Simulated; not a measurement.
# ClH5O2Si2: trial inputs and their diagnosis

3 inputs were typed for ClH5O2Si2. Each is run as it stands; the log then has to tell whether the result can be used.

The runs use an electronic-structure code, Gaussian basis; the settings change from run to run.

## Step 1: The geometry

An earlier PBE0-D4 in a triple-zeta def2 set relaxation fixed the geometry.

SMILES `O[Si](O)([SiH3])Cl`, 10 atoms, charge 0, spin multiplicity 1.

Atoms are counted from 1 here; the program's logs count them from 0.

Bond lengths: O1–Si2 1.638 Å, O1–H6 0.959 Å, Si2–O3 1.627 Å, Si2–Si4 2.331 Å, Si2–Cl5 2.073 Å, O3–H7 0.960 Å, Si4–H8 1.487 Å, Si4–H9 1.486 Å, Si4–H10 1.485 Å. Angles: Si2–O1–H6 117.6°, O1–Si2–O3 108.5°, O1–Si2–Si4 114.8°, O1–Si2–Cl5 106.6°, O3–Si2–Si4 107.6°, O3–Si2–Cl5 111.1°, Si4–Si2–Cl5 108.4°, Si2–O3–H7 118.4°, Si2–Si4–H8 108.5°, Si2–Si4–H9 110.4°, Si2–Si4–H10 109.9°, H8–Si4–H9 109.1°, H8–Si4–H10 109.2°, H9–Si4–H10 109.7°.

## Step 2: Try 1

The input, in.yaml:

```yaml
crystal:
  periodic: [false, false, false]
  atoms:
    - {symbol: O, position_ang: [-0.384934, 2.103162, -1.155333]}
    - {symbol: Si, position_ang: [0.348687, 0.239518, -0.729768]}
    - {symbol: O, position_ang: [2.367294, 0.372997, -0.522038]}
    - {symbol: Si, position_ang: [-0.711291, -0.962912, 1.704000]}
    - {symbol: Cl, position_ang: [-0.283903, -1.278948, -2.732572]}
    - {symbol: H, position_ang: [-1.363583, 2.170141, -1.843783]}
    - {symbol: H, position_ang: [2.990154, 0.953098, -1.368129]}
    - {symbol: H, position_ang: [-2.559098, -1.086275, 1.542767]}
    - {symbol: H, position_ang: [-0.297340, 0.089192, 3.178089]}
    - {symbol: H, position_ang: [-0.002236, -2.663722, 1.930518]}
basis:
  gaussian: {orbitals: def2-mTZVP, fitting: {mean_field: cc-pVTZ-jkfit}}
hamiltonian: {xc: {name: HF}}
correlation: {method: mp2, frozen_orbitals: {O: 0}}
scf: {lower_state_search: light}
output: {forces: true}
```

Command:

```bash
$ dft run in.yaml --threads 4 --pin off --events-out ev --progress --plain --max-ram 10444MiB
```

The program printed:

```text
Functional definition: HF
  name "HF"
  cite "Fock, Z. Phys. 61, 126 (1930) doi:10.1007/BF01340294"
  parent pbe
  exchange = exact_x
  correlation = 0
Error: "frozen_orbitals" has no count for Si
```

Run time: 0.1 s. Hardware: 4 threads of INTEL XEON PLATINUM 8581C at 2.10GHz, shared host.

What is wrong: The program refused the input. Frozen orbitals are typed for one element alone, and the program wants a count for each. Its coordinates are also moved off the relaxed structure (shortest distance 1.20 Å, against 0.96 Å), and have to be restored too. Fix: leave frozen_orbitals out, or give every element a count that its core really has.

## Step 3: Try 2

The input, in.yaml:

```yaml
crystal:
  periodic: [false, false, false]
  atoms:
    - {symbol: O, position_ang: [-0.307947, 1.682529, -0.924267]}
    - {symbol: Si, position_ang: [0.278949, 0.191615, -0.583814]}
    - {symbol: O, position_ang: [1.893836, 0.298398, -0.417631]}
    - {symbol: Si, position_ang: [-0.569033, -0.770330, 1.363200]}
    - {symbol: Cl, position_ang: [-0.227122, -1.023159, -2.186058]}
    - {symbol: H, position_ang: [2.692123, 0.812478, -1.094503]}
    - {symbol: H, position_ang: [2.392123, 0.762478, -1.094503]}
    - {symbol: H, position_ang: [-2.047279, -0.869020, 1.234214]}
    - {symbol: H, position_ang: [-0.237872, 0.071354, 2.542471]}
    - {symbol: H, position_ang: [-0.001789, -2.130978, 1.544415]}
basis:
  gaussian: {orbitals: aug-cc-pVTZ}
magnetization: {spin_polarized: true, initial_magnetization: 2}
hamiltonian: {xc: {name: wB97}}
output: {forces: true}
```

The command is unchanged.

The program printed (excerpt; [...] marks lines left out):

```text
Functional definition: wB97
  name "wB97"
  cite "Chai & Head-Gordon, J. Chem. Phys. 128, 084106 (2008) doi:10.1063/1.2834918"
  cite "Becke, J. Chem. Phys. 107, 8554 (1997) doi:10.1063/1.475007"
[...]
  # The coefficients of nought are those of the uniform gas.
[...]
      + integral(e_c_pw_opposite_spin*poly(b97_u_opposite, 1, cos1, cos2, cos3, cos4))
1770 factors; their error is unknown
771 factors; integrals over basis functions are off by at most 3.3e-5 eV
[...]
mean field -32435.62025913 eV, -1191.9870588698 hartree, gradient 6.2e-6 eV, S^2 2.008659; 4 other end points of the search recorded, 1 dependent functions left out
[...]
reference -32435.62024380 eV, -1191.9870583068 hartree; 34, 32 occupied and 322, 324 virtual orbitals, 1770 factors
Total energy: -32435.62024380 eV, -1191.9870583068 hartree
Atom 0 at    -0.307947     1.682529    -0.924267 Å, force    -0.699689     0.778830    -0.243098 eV/Å
Atom 1 at     0.278949     0.191615    -0.583814 Å, force    -0.758066    -1.152571    -0.133959 eV/Å
Atom 2 at     1.893836     0.298398    -0.417631 Å, force    -8.189927    -7.919915    11.080843 eV/Å
Atom 3 at    -0.569033    -0.770330     1.363200 Å, force    -0.379832     0.064539     0.362170 eV/Å
Atom 4 at    -0.227122    -1.023159    -2.186058 Å, force     0.106083     0.349660     0.180314 eV/Å
Atom 5 at     2.692123     0.812478    -1.094503 Å, force   116.501592    21.487630    -3.709199 eV/Å
Atom 6 at     2.392123     0.762478    -1.094503 Å, force  -106.755266   -13.678993    -7.302529 eV/Å
Atom 7 at    -2.047279    -0.869020     1.234214 Å, force     0.063250    -0.000256    -0.017395 eV/Å
Atom 8 at    -0.237872     0.071354     2.542471 Å, force     0.032974    -0.017078    -0.079209 eV/Å
Atom 9 at    -0.001789    -2.130978     1.544415 Å, force     0.078880     0.088154    -0.137937 eV/Å
Dipole moment:     0.017882    -0.146429     0.257717 e Å
```

Wall time 85 s (4 threads of INTEL XEON PLATINUM 8581C at 2.10GHz, shared host); peak memory 2.7 GiB.

What is wrong: The run converged, but a converged run isn't a right one. One atom was put on top of another. The shortest distance is 0.30 Å (H6–H7), against 0.96 Å in the relaxed molecule. It also asks for charge 0 and multiplicity 3, another species or state than the molecule above. Its energy is no property of the relaxed molecule. To mend it, restore the atom's position, and set charge and spin to those of the species named.

## Step 4: Try 3

The input, in.yaml:

```yaml
crystal:
  periodic: [false, false, false]
  atoms:
    - {symbol: O, position_ang: [-0.307947, 1.682529, -0.924267]}
    - {symbol: Si, position_ang: [0.278949, 0.191615, -0.583814]}
    - {symbol: O, position_ang: [1.893836, 0.298398, -0.417631]}
    - {symbol: Si, position_ang: [-0.569033, -0.770330, 1.363200]}
    - {symbol: Cl, position_ang: [-0.227122, -1.023159, -2.186058]}
    - {symbol: H, position_ang: [-1.090866, 1.736113, -1.475027]}
    - {symbol: H, position_ang: [2.392123, 0.762478, -1.094503]}
    - {symbol: H, position_ang: [-2.047279, -0.869020, 1.234214]}
    - {symbol: H, position_ang: [-0.237872, 0.071354, 2.542471]}
    - {symbol: H, position_ang: [-0.001789, -2.130978, 1.544415]}
basis:
  gaussian: {orbitals: aug-cc-pVDZ}
magnetization: {spin_polarized: true, initial_magnetization: 2}
hamiltonian: {xc: {name: HF}}
correlation: {method: mp2, frozen_orbitals: {O: 9}}
scf: {lower_state_search: off}
```

Same command.

The program printed:

```text
Functional definition: HF
  name "HF"
  cite "Fock, Z. Phys. 61, 126 (1930) doi:10.1007/BF01340294"
  parent pbe
  exchange = exact_x
  correlation = 0
these checks for a lower state are left out or cut short: stability, starts, cluster_reference, orbital_swaps, neighbouring_geometries, increment
Error: "frozen_orbitals" has no count for Si
```

Wall time 0.05 s (4 threads of INTEL XEON PLATINUM 8581C at 2.10GHz, shared host).

What is wrong: The program refused the input. Frozen orbitals are typed for one element alone, and the program wants a count for each. It also asks for charge 0 and multiplicity 3, another species or state than the molecule above. Cure: leave frozen_orbitals out, or give every element a count that its core really has, and set charge and spin to those of the species named.

## Step 5: How the tries ended

| try | level | ended | cause | time |
| --- | --- | --- | --- | --- |
| 1 | MP2/def2-mTZVP | refused | frozen orbitals are typed for one element alone, and the program wants a count for each | 0.1 s |
| 2 | wB97/aug-cc-pVTZ | converged | one atom was put on top of another | 85 s |
| 3 | MP2/aug-cc-pVDZ | refused | frozen orbitals are typed for one element alone, and the program wants a count for each | 0.05 s |

2 refused, 1 converged. A refusal costs next to no computing time. The dangerous case is the input that converges on a wrong geometry, charge, spin, basis or grid: often only a look at the input shows it.

Hardware for the timed run behind this: 4 threads of Intel Xeon Platinum 8581C. The machine was shared, and the program was a development build.
